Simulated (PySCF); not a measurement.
# C₃H₉Bi: a look at the electrons, part 3 of 3

Aim: take C₃H₉Bi and analyse its density (charges, bond critical points, surface potential), see where an electron leaves and enters and measure its response to a uniform field.

PySCF 2.14.0; Gaussian basis, gas phase. The steps go on from the part before.

### Step 6. Response to an electric field (PBE/def2-tzvp)

Contents of input.py:

```python
import numpy as np
from pyscf import gto, scf, dft
from pyscf.scf import atom_ks, atom_hf
from scipy.linalg import block_diag

def solve(mol, dm0=None, hcore=None):
    mf = (dft.UKS if mol.spin else dft.RKS)(mol, xc='pbe')
    mf.grids.level = 3
    mf = mf.density_fit(auxbasis='def2-universal-jkfit')
    mf.conv_tol, mf.max_cycle = 1e-8, 80
    if hcore is not None:
        mf.get_hcore = lambda *args: hcore
    mf.kernel(dm0)
    if not mf.converged:
        mf = mf.newton().run(mf.mo_coeff, mf.mo_occ, max_cycle=30)
    assert mf.converged, 'SCF not converged'
    return mf

mol = gto.M(atom='''
C      1.85321     0.32021    -0.94004
Bi     0.00016    -0.00005     0.32782
C     -1.20464     1.44550    -0.93712
C     -0.65024    -1.76532    -0.93826
H      2.28596     1.28885    -0.72991
H      2.58746    -0.44949    -0.72396
H      1.57611     0.27234    -1.98323
H     -2.25964     1.33573    -0.72590
H     -1.02583     1.23057    -1.98075
H     -0.90263     2.46322    -0.73118
H     -0.55471    -1.50189    -1.98171
H     -1.68238    -2.01285    -0.73140
H     -0.02744    -2.62431    -0.72867
''', basis='def2-tzvp', ecp={'Bi': 'def2-tzvp'}, charge=0, spin=0, verbose=4)
field = np.array([0.004, 0.0, 0.0])  # atomic units
mol.set_common_orig(mol.atom_charges() @ mol.atom_coords() / mol.atom_charges().sum())
mf = solve(mol)
out = dict(dm0=mf.make_rdm1(), d0=mf.dip_moment(unit='AU'), e0=mf.e_tot)
for name, sign in (('p', 1), ('m', -1)):
    h = mf.get_hcore() + sign * np.einsum('x,xij->ij', field, mol.intor('int1e_r'))
    mi = solve(mol, mf.make_rdm1(), h)
    out.update({'dm' + name: mi.make_rdm1(), 'd' + name: mi.dip_moment(unit='AU'), 'e' + name: mi.e_tot})
# spherically averaged free atoms, for the promolecule
atom_ks.AtomSphAverageRKS.init_guess_by_vsap = lambda self, mol=None: self.init_guess_by_minao(mol)  # core potentials
atm = atom_ks.get_atm_nrks(mol, xc='pbe')
pro = block_diag(*[(atm[a[0]][2] * atm[a[0]][3]) @ atm[a[0]][2].T for a in mol._atom])
np.savez('result.npz', pro=pro, **out)
```

The run is started by

```console
$ OMP_NUM_THREADS=1 python input.py
```

Log:

```text
[ENV] PYSCF_TMPDIR <dir>
[ENV] PYSCF_MAX_MEMORY 2200
[INPUT] verbose = 4
[INPUT] num. atoms = 13
[INPUT] num. electrons = 50
[INPUT] charge = 0
[INPUT] spin (= nelec alpha-beta = 2S) = 0
[INPUT] symmetry False subgroup None
[INPUT] Mole.unit = angstrom
[INPUT] Symbol           X                Y                Z      unit          X                Y                Z       unit  Magmom
[INPUT]  1 C      1.853210000000   0.320210000000  -0.940040000000 AA    3.502059351305   0.605109202347  -1.776418146136 Bohr   0.0
[INPUT]  2 Bi     0.000160000000  -0.000050000000   0.327820000000 AA    0.000302356180  -0.000094486306   0.619490018155 Bohr   0.0
[INPUT]  3 C     -1.204640000000   1.445500000000  -0.937120000000 AA   -2.276439678696   2.731599113059  -1.770900145852 Bohr   0.0
[INPUT]  4 C     -0.650240000000  -1.765320000000  -0.938260000000 AA   -1.228775515237  -3.335971322217  -1.773054433634 Bohr   0.0
[INPUT]  5 H      2.285960000000   1.288850000000  -0.729910000000 AA    4.319838331711   2.435573515646  -1.379329995581 Bohr   0.0
[INPUT]  6 H      2.587460000000  -0.449490000000  -0.723960000000 AA    4.889590758267  -0.849412995731  -1.368086125140 Bohr   0.0
[INPUT]  7 H      1.576110000000   0.272340000000  -1.983230000000 AA    2.978416242188   0.514648012764  -3.747761542021 Bohr   0.0
[INPUT]  8 H     -2.259640000000   1.335730000000  -0.725900000000 AA   -4.270100740112   2.524163876365  -1.371752193822 Bohr   0.0
[INPUT]  9 H     -1.025830000000   1.230570000000  -1.980750000000 AA   -1.938537750363   2.325440277106  -3.743075021232 Bohr   0.0
[INPUT] 10 H     -0.902630000000   2.463220000000  -0.731180000000 AA   -1.705723491816   4.654811184551  -1.381729947759 Bohr   0.0
[INPUT] 11 H     -0.554710000000  -1.501890000000  -1.981710000000 AA   -1.048249978557  -2.838160769223  -3.744889158312 Bohr   0.0
[INPUT] 12 H     -1.682380000000  -2.012850000000  -0.731400000000 AA   -3.179237437446  -3.803735229831  -1.382145687507 Bohr   0.0
[INPUT] 13 H     -0.027440000000  -2.624310000000  -0.728670000000 AA   -0.051854084858  -4.959227165957  -1.376986735187 Bohr   0.0

nuclear repulsion = 201.678876765281
number of shells = 85
number of NR pGTOs = 301
number of NR cGTOs = 197
basis = def2-tzvp
ecp = {'Bi': 'def2-tzvp'}

******** <class 'pyscf.df.df_jk.DFRKS'> ********
method = DFRKS
initial guess = minao
damping factor = 0
level_shift factor = 0
DIIS = <class 'pyscf.scf.diis.CDIIS'>
diis_start_cycle = 1
diis_space = 8
diis_damp = 0
SCF conv_tol = 1e-08
SCF conv_tol_grad = None
SCF max_cycles = 80
direct_scf = False
XC library pyscf.dft.libxc version 7.0.0
    S. Lehtola, C. Steigemann, M. J.T. Oliveira, and M. A.L. Marques.,  SoftwareX 7, 1–5 (2018)
XC functionals = pbe
    J. P. Perdew, K. Burke, and M. Ernzerhof.,  Phys. Rev. Lett. 77, 3865 (1996)
    J. P. Perdew, K. Burke, and M. Ernzerhof.,  Phys. Rev. Lett. 78, 1396 (1997)
    J. P. Perdew, K. Burke, and M. Ernzerhof.,  Phys. Rev. Lett. 77, 3865 (1996)
    J. P. Perdew, K. Burke, and M. Ernzerhof.,  Phys. Rev. Lett. 78, 1396 (1997)
radial grids:
    Treutler-Ahlrichs [JCP 102, 346 (1995); DOI:10.1063/1.469408] (M4) radial grids

becke partition: Becke, JCP 88, 2547 (1988); DOI:10.1063/1.454033
pruning grids: <function nwchem_prune at 0x7c688b7a7600>
grids dens level: 3
symmetrized grids: False
atomic radii adjust function: <function treutler_atomic_radii_adjust at 0x7c688b7a7ba0>
small_rho_cutoff = 0
Set gradient conv threshold to 0.0001
Initial guess from minao.
tot grids = 154072
init E= -299.564804726372
  HOMO = -0.705551983943201  LUMO = -0.525032376269021  gap/eV = 4.91219
cycle= 1 E= -332.259168708857  delta_E= -32.7  |g|= 2.96  |ddm|= 12.3
  HOMO = 0.070568663065095  LUMO = 0.0917268188647275  gap/eV = 0.57574
cycle= 2 E= -315.167006040598  delta_E= 17.1  |g|= 8.79  |ddm|=  123
  HOMO = -0.175034925607287  LUMO = -0.00194394401635017  gap/eV = 4.71005
cycle= 3 E= -334.135327359439  delta_E=  -19  |g|= 0.792  |ddm|=  122
  HOMO = -0.188789371736545  LUMO = -0.00750404919201353  gap/eV = 4.93302
cycle= 4 E= -334.219340102579  delta_E= -0.084  |g|= 0.397  |ddm|= 1.01
  HOMO = -0.199535204673246  LUMO = -0.0160190946501561  gap/eV = 4.99373
cycle= 5 E= -334.248955206673  delta_E= -0.0296  |g|= 0.11  |ddm|= 0.493
  HOMO = -0.21104838695558  LUMO = -0.0239355529355246  gap/eV = 5.09160
cycle= 6 E= -334.250501618907  delta_E= -0.00155  |g|= 0.073  |ddm|= 0.159
  HOMO = -0.2090203240716  LUMO = -0.0224652266048216  gap/eV = 5.07642
cycle= 7 E= -334.251873549218  delta_E= -0.00137  |g|= 0.00345  |ddm|= 0.0626
  HOMO = -0.208110730569892  LUMO = -0.0217915240640426  gap/eV = 5.07000
cycle= 8 E= -334.251878377534  delta_E= -4.83e-06  |g|= 0.00103  |ddm|= 0.0116
  HOMO = -0.208176188114933  LUMO = -0.02184772769378  gap/eV = 5.07026
cycle= 9 E= -334.251878783724  delta_E= -4.06e-07  |g|= 0.00033  |ddm|= 0.00185
  HOMO = -0.208181440758379  LUMO = -0.0218547015883299  gap/eV = 5.07021
cycle= 10 E= -334.251878802111  delta_E= -1.84e-08  |g|= 0.000189  |ddm|= 0.000439
  HOMO = -0.208180101712705  LUMO = -0.0218507816169765  gap/eV = 5.07028
cycle= 11 E= -334.251878811446  delta_E= -9.33e-09  |g|= 1.55e-05  |ddm|= 0.00017
  HOMO = -0.208179202968459  LUMO = -0.0218506141501734  gap/eV = 5.07026
Extra cycle  E= -334.2518788113  delta_E= 1.45e-10  |g|= 2.87e-05  |ddm|= 5.39e-05
converged SCF energy = -334.2518788113
Dipole moment(X, Y, Z, A.U.): -0.00024,  0.00093,  0.09068

******** <class 'pyscf.df.df_jk.DFRKS'> ********
method = DFRKS
initial guess = minao
damping factor = 0
level_shift factor = 0
DIIS = <class 'pyscf.scf.diis.CDIIS'>
diis_start_cycle = 1
diis_space = 8
diis_damp = 0
SCF conv_tol = 1e-08
SCF conv_tol_grad = None
SCF max_cycles = 80
direct_scf = False
XC library pyscf.dft.libxc version 7.0.0
    S. Lehtola, C. Steigemann, M. J.T. Oliveira, and M. A.L. Marques.,  SoftwareX 7, 1–5 (2018)
XC functionals = pbe
    J. P. Perdew, K. Burke, and M. Ernzerhof.,  Phys. Rev. Lett. 77, 3865 (1996)
    J. P. Perdew, K. Burke, and M. Ernzerhof.,  Phys. Rev. Lett. 78, 1396 (1997)
    J. P. Perdew, K. Burke, and M. Ernzerhof.,  Phys. Rev. Lett. 77, 3865 (1996)
    J. P. Perdew, K. Burke, and M. Ernzerhof.,  Phys. Rev. Lett. 78, 1396 (1997)
radial grids:
    Treutler-Ahlrichs [JCP 102, 346 (1995); DOI:10.1063/1.469408] (M4) radial grids

becke partition: Becke, JCP 88, 2547 (1988); DOI:10.1063/1.454033
pruning grids: <function nwchem_prune at 0x7c688b7a7600>
grids dens level: 3
symmetrized grids: False
atomic radii adjust function: <function treutler_atomic_radii_adjust at 0x7c688b7a7ba0>
small_rho_cutoff = 0
Overwritten attributes  get_hcore  of <class 'pyscf.df.df_jk.DFRKS'>
Set gradient conv threshold to 0.0001
tot grids = 154072
init E= -334.251877856305
  HOMO = -0.207822198412718  LUMO = -0.0230802354431082  gap/eV = 5.02708
cycle= 1 E= -334.251625513417  delta_E= 0.000252  |g|= 0.0577  |ddm|= 0.209
  HOMO = -0.208307764614725  LUMO = -0.0227588875536246  gap/eV = 5.04904
cycle= 2 E= -334.248258978746  delta_E= 0.00337  |g|= 0.133  |ddm|= 0.193
  HOMO = -0.208213038073835  LUMO = -0.022746638097124  gap/eV = 5.04680
cycle= 3 E= -334.252578737638  delta_E= -0.00432  |g|= 0.0108  |ddm|= 0.118
  HOMO = -0.208200709488633  LUMO = -0.0226179814379856  gap/eV = 5.04996
cycle= 4 E= -334.252609198501  delta_E= -3.05e-05  |g|= 0.0028  |ddm|= 0.0111
  HOMO = -0.208187044233483  LUMO = -0.0226636820321571  gap/eV = 5.04835
cycle= 5 E= -334.252611909241  delta_E= -2.71e-06  |g|= 0.000228  |ddm|= 0.00349
  HOMO = -0.208185342591729  LUMO = -0.0226645475216471  gap/eV = 5.04828
cycle= 6 E= -334.252611919058  delta_E= -9.82e-09  |g|= 8.03e-05  |ddm|= 0.000304
  HOMO = -0.208186100790579  LUMO = -0.0226630783144324  gap/eV = 5.04834
Extra cycle  E= -334.252611913273  delta_E= 5.78e-09  |g|= 0.000172  |ddm|= 0.000242
converged SCF energy = -334.252611913273
Dipole moment(X, Y, Z, A.U.):  0.36672,  0.00135,  0.08923

******** <class 'pyscf.df.df_jk.DFRKS'> ********
method = DFRKS
initial guess = minao
damping factor = 0
level_shift factor = 0
DIIS = <class 'pyscf.scf.diis.CDIIS'>
diis_start_cycle = 1
diis_space = 8
diis_damp = 0
SCF conv_tol = 1e-08
SCF conv_tol_grad = None
SCF max_cycles = 80
direct_scf = False
XC library pyscf.dft.libxc version 7.0.0
    S. Lehtola, C. Steigemann, M. J.T. Oliveira, and M. A.L. Marques.,  SoftwareX 7, 1–5 (2018)
XC functionals = pbe
    J. P. Perdew, K. Burke, and M. Ernzerhof.,  Phys. Rev. Lett. 77, 3865 (1996)
    J. P. Perdew, K. Burke, and M. Ernzerhof.,  Phys. Rev. Lett. 78, 1396 (1997)
    J. P. Perdew, K. Burke, and M. Ernzerhof.,  Phys. Rev. Lett. 77, 3865 (1996)
    J. P. Perdew, K. Burke, and M. Ernzerhof.,  Phys. Rev. Lett. 78, 1396 (1997)
radial grids:
    Treutler-Ahlrichs [JCP 102, 346 (1995); DOI:10.1063/1.469408] (M4) radial grids

becke partition: Becke, JCP 88, 2547 (1988); DOI:10.1063/1.454033
pruning grids: <function nwchem_prune at 0x7c688b7a7600>
grids dens level: 3
symmetrized grids: False
atomic radii adjust function: <function treutler_atomic_radii_adjust at 0x7c688b7a7ba0>
small_rho_cutoff = 0
Set gradient conv threshold to 0.0001
tot grids = 154072
init E= -334.251879766298
  HOMO = -0.207922174851218  LUMO = -0.0240998445419643  gap/eV = 5.00206
cycle= 1 E= -334.251651291318  delta_E= 0.000228  |g|= 0.0572  |ddm|= 0.21
  HOMO = -0.208317826325876  LUMO = -0.0224269653003423  gap/eV = 5.05835
cycle= 2 E= -334.248411700346  delta_E= 0.00324  |g|= 0.13  |ddm|= 0.193
  HOMO = -0.208247076209743  LUMO = -0.0233964765599877  gap/eV = 5.03004
cycle= 3 E= -334.252580380213  delta_E= -0.00417  |g|= 0.0108  |ddm|= 0.118
  HOMO = -0.208229330099359  LUMO = -0.0232905034893474  gap/eV = 5.03244
cycle= 4 E= -334.252610486333  delta_E= -3.01e-05  |g|= 0.00273  |ddm|= 0.0111
  HOMO = -0.208219889607083  LUMO = -0.0233580006667829  gap/eV = 5.03035
cycle= 5 E= -334.252613073241  delta_E= -2.59e-06  |g|= 0.000234  |ddm|= 0.00347
  HOMO = -0.208217613270604  LUMO = -0.0233587698274996  gap/eV = 5.03027
cycle= 6 E= -334.252613083791  delta_E= -1.06e-08  |g|= 5.39e-05  |ddm|= 0.000273
  HOMO = -0.208218770311532  LUMO = -0.0233587819840816  gap/eV = 5.03030
cycle= 7 E= -334.252613084175  delta_E= -3.84e-10  |g|= 4.27e-05  |ddm|= 8.36e-05
  HOMO = -0.208218073395365  LUMO = -0.0233583939357244  gap/eV = 5.03029
Extra cycle  E= -334.252613082108  delta_E= 2.07e-09  |g|= 9.98e-05  |ddm|= 0.000123
converged SCF energy = -334.252613082108
Dipole moment(X, Y, Z, A.U.): -0.36690,  0.00082,  0.08961
Spherically averaged atomic KS for {'Bi', 'H', 'C'}

******** <class 'pyscf.scf.atom_ks.AtomSphAverageRKS'> ********
method = AtomSphAverageRKS
initial guess = vsap
damping factor = 0
level_shift factor = 0
diis_start_cycle = 1
diis_space = 12
SCF conv_tol = 1e-09
SCF conv_tol_grad = None
SCF max_cycles = 50
direct_scf = True
direct_scf_tol = 1e-13
XC library pyscf.dft.libxc version 7.0.0
    S. Lehtola, C. Steigemann, M. J.T. Oliveira, and M. A.L. Marques.,  SoftwareX 7, 1–5 (2018)
XC functionals = pbe
    J. P. Perdew, K. Burke, and M. Ernzerhof.,  Phys. Rev. Lett. 77, 3865 (1996)
    J. P. Perdew, K. Burke, and M. Ernzerhof.,  Phys. Rev. Lett. 78, 1396 (1997)
    J. P. Perdew, K. Burke, and M. Ernzerhof.,  Phys. Rev. Lett. 77, 3865 (1996)
    J. P. Perdew, K. Burke, and M. Ernzerhof.,  Phys. Rev. Lett. 78, 1396 (1997)
radial grids:
    Treutler-Ahlrichs [JCP 102, 346 (1995); DOI:10.1063/1.469408] (M4) radial grids

becke partition: Becke, JCP 88, 2547 (1988); DOI:10.1063/1.454033
pruning grids: <function nwchem_prune at 0x7c688b7a7600>
grids dens level: 3
symmetrized grids: False
atomic radii adjust function: <function treutler_atomic_radii_adjust at 0x7c688b7a7ba0>
User specified grid scheme (100, 434)
small_rho_cutoff = 0
Set gradient conv threshold to 3.16228e-05
tot grids = 24752
init E= 163.947249612861
cycle= 1 E= 163.940150990001  delta_E= -0.0071  |g|=    0  |ddm|= 0.297
cycle= 2 E= 163.937613277797  delta_E= -0.00254  |g|=    0  |ddm|= 0.214
cycle= 3 E= 163.933767497548  delta_E= -0.00385  |g|=    0  |ddm|= 0.107
cycle= 4 E= 163.933741171903  delta_E= -2.63e-05  |g|=    0  |ddm|= 0.0228
cycle= 5 E= 163.93369637366  delta_E= -4.48e-05  |g|=    0  |ddm|= 0.0114
cycle= 6 E= 163.933696104679  delta_E= -2.69e-07  |g|=    0  |ddm|= 0.00232
cycle= 7 E= 163.933695641091  delta_E= -4.64e-07  |g|=    0  |ddm|= 0.00116
cycle= 8 E= 163.933695638348  delta_E= -2.74e-09  |g|=    0  |ddm|= 0.000234
cycle= 9 E= 163.933695633579  delta_E= -4.77e-09  |g|=    0  |ddm|= 9.45e-05
cycle= 10 E= 163.933695633544  delta_E= -3.45e-11  |g|=    0  |ddm|= 5.96e-06
Extra cycle  E= 163.933695633542  delta_E= -2.05e-12  |g|=    0  |ddm|= 6.36e-06
Atomic HF for atom  C  converged. SCF energy = 163.933695633542

******** <class 'pyscf.scf.atom_ks.AtomSphAverageRKS'> ********
method = AtomSphAverageRKS
initial guess = vsap
damping factor = 0
level_shift factor = 0
diis_start_cycle = 1
diis_space = 12
SCF conv_tol = 1e-09
SCF conv_tol_grad = None
SCF max_cycles = 50
direct_scf = True
direct_scf_tol = 1e-13
XC library pyscf.dft.libxc version 7.0.0
    S. Lehtola, C. Steigemann, M. J.T. Oliveira, and M. A.L. Marques.,  SoftwareX 7, 1–5 (2018)
XC functionals = pbe
    J. P. Perdew, K. Burke, and M. Ernzerhof.,  Phys. Rev. Lett. 77, 3865 (1996)
    J. P. Perdew, K. Burke, and M. Ernzerhof.,  Phys. Rev. Lett. 78, 1396 (1997)
    J. P. Perdew, K. Burke, and M. Ernzerhof.,  Phys. Rev. Lett. 77, 3865 (1996)
    J. P. Perdew, K. Burke, and M. Ernzerhof.,  Phys. Rev. Lett. 78, 1396 (1997)
radial grids:
    Treutler-Ahlrichs [JCP 102, 346 (1995); DOI:10.1063/1.469408] (M4) radial grids

becke partition: Becke, JCP 88, 2547 (1988); DOI:10.1063/1.454033
pruning grids: <function nwchem_prune at 0x7c688b7a7600>
grids dens level: 3
symmetrized grids: False
atomic radii adjust function: <function treutler_atomic_radii_adjust at 0x7c688b7a7ba0>
User specified grid scheme (100, 434)
small_rho_cutoff = 0
Set gradient conv threshold to 3.16228e-05
tot grids = 23448
init E= 21.3828704460786
cycle= 1 E= -12.0330264568489  delta_E= -33.4  |g|=    0  |ddm|=   11
cycle= 2 E= -11.8759582679191  delta_E= 0.157  |g|=    0  |ddm|= 6.88
cycle= 3 E= -12.9083647296748  delta_E= -1.03  |g|=    0  |ddm|= 3.03
cycle= 4 E= -12.908603096465  delta_E= -0.000238  |g|=    0  |ddm|= 0.111
cycle= 5 E= -12.9086215803455  delta_E= -1.85e-05  |g|=    0  |ddm|= 0.0291
cycle= 6 E= -12.9086231331545  delta_E= -1.55e-06  |g|=    0  |ddm|= 0.0101
cycle= 7 E= -12.9086232863954  delta_E= -1.53e-07  |g|=    0  |ddm|= 0.00519
cycle= 8 E= -12.908623561388  delta_E= -2.75e-07  |g|=    0  |ddm|= 0.00253
cycle= 9 E= -12.9086235629811  delta_E= -1.59e-09  |g|=    0  |ddm|= 0.0008
cycle= 10 E= -12.9086235750955  delta_E= -1.21e-08  |g|=    0  |ddm|= 0.00038
cycle= 11 E= -12.9086235751027  delta_E= -7.19e-12  |g|=    0  |ddm|= 3.94e-05
Extra cycle  E= -12.9086235751057  delta_E= -2.98e-12  |g|=    0  |ddm|= 3.9e-05
Atomic HF for atom  Bi  converged. SCF energy = -12.9086235751057

******** <class 'pyscf.scf.atom_ks.AtomSphAverageRKS'> ********
method = AtomSphAverageRKS
initial guess = vsap
damping factor = 0
level_shift factor = 0
diis_start_cycle = 1
diis_space = 12
SCF conv_tol = 1e-09
SCF conv_tol_grad = None
SCF max_cycles = 50
direct_scf = True
direct_scf_tol = 1e-13
XC library pyscf.dft.libxc version 7.0.0
    S. Lehtola, C. Steigemann, M. J.T. Oliveira, and M. A.L. Marques.,  SoftwareX 7, 1–5 (2018)
XC functionals = pbe
    J. P. Perdew, K. Burke, and M. Ernzerhof.,  Phys. Rev. Lett. 77, 3865 (1996)
    J. P. Perdew, K. Burke, and M. Ernzerhof.,  Phys. Rev. Lett. 78, 1396 (1997)
    J. P. Perdew, K. Burke, and M. Ernzerhof.,  Phys. Rev. Lett. 77, 3865 (1996)
    J. P. Perdew, K. Burke, and M. Ernzerhof.,  Phys. Rev. Lett. 78, 1396 (1997)
radial grids:
    Treutler-Ahlrichs [JCP 102, 346 (1995); DOI:10.1063/1.469408] (M4) radial grids

becke partition: Becke, JCP 88, 2547 (1988); DOI:10.1063/1.454033
pruning grids: <function nwchem_prune at 0x7c688b7a7600>
grids dens level: 3
symmetrized grids: False
atomic radii adjust function: <function treutler_atomic_radii_adjust at 0x7c688b7a7ba0>
User specified grid scheme (100, 434)
small_rho_cutoff = 0
Set gradient conv threshold to 3.16228e-05
tot grids = 26240
init E= 201.233426336109
cycle= 1 E= 201.221033145275  delta_E= -0.0124  |g|=    0  |ddm|= 0.233
cycle= 2 E= 201.220536141392  delta_E= -0.000497  |g|=    0  |ddm|= 0.0629
cycle= 3 E= 201.220519005792  delta_E= -1.71e-05  |g|=    0  |ddm|= 0.0111
cycle= 4 E= 201.220518386171  delta_E= -6.2e-07  |g|=    0  |ddm|= 0.00214
cycle= 5 E= 201.220518363948  delta_E= -2.22e-08  |g|=    0  |ddm|= 0.000404
cycle= 6 E= 201.22051836315  delta_E= -7.98e-10  |g|=    0  |ddm|= 7.67e-05
Extra cycle  E= 201.220518363121  delta_E= -2.86e-11  |g|=    0  |ddm|= 1.45e-05
Atomic HF for atom  H  converged. SCF energy = 201.220518363121
```

Wall time 48 s (1 thread of Intel Xeon 6975P-C (Granite Rapids), shared host); peak memory 0.69 GiB.

### Step 7. Post-processing

Change of the density in a field of 0.21 V/Å.

The induced dipole is 0.93 D (along the field); α along this axis, from the fields in both directions, is 92 bohr³ (13.6 Å³).

### Step 8. What came out

What follows sums up all 3 parts.

```
                                      quantity            value
                 dipole moment (PBE/def2-tzvp)           0.23 D
                    HOMO, LUMO (PBE/def2-tzvp)  -5.67, -0.59 eV
    vertical ionisation energy (PBE/def2-tzvp)          8.41 eV
polarisability along the field (PBE/def2-tzvp)       91.7 bohr³
```

At PBE/def2-tzvp: The highest Hirshfeld charge is on Bi2 (+0.35 e), the lowest on C1, C3 and C4 (−0.20 e). The ionisation energy from two SCF runs, 8.41 eV, lies 2.7 eV above −ε(HOMO) = 5.67 eV of the same level, PBE/def2-tzvp, since self-interaction lifts this functional's HOMO. The geometry was not optimised at these levels.
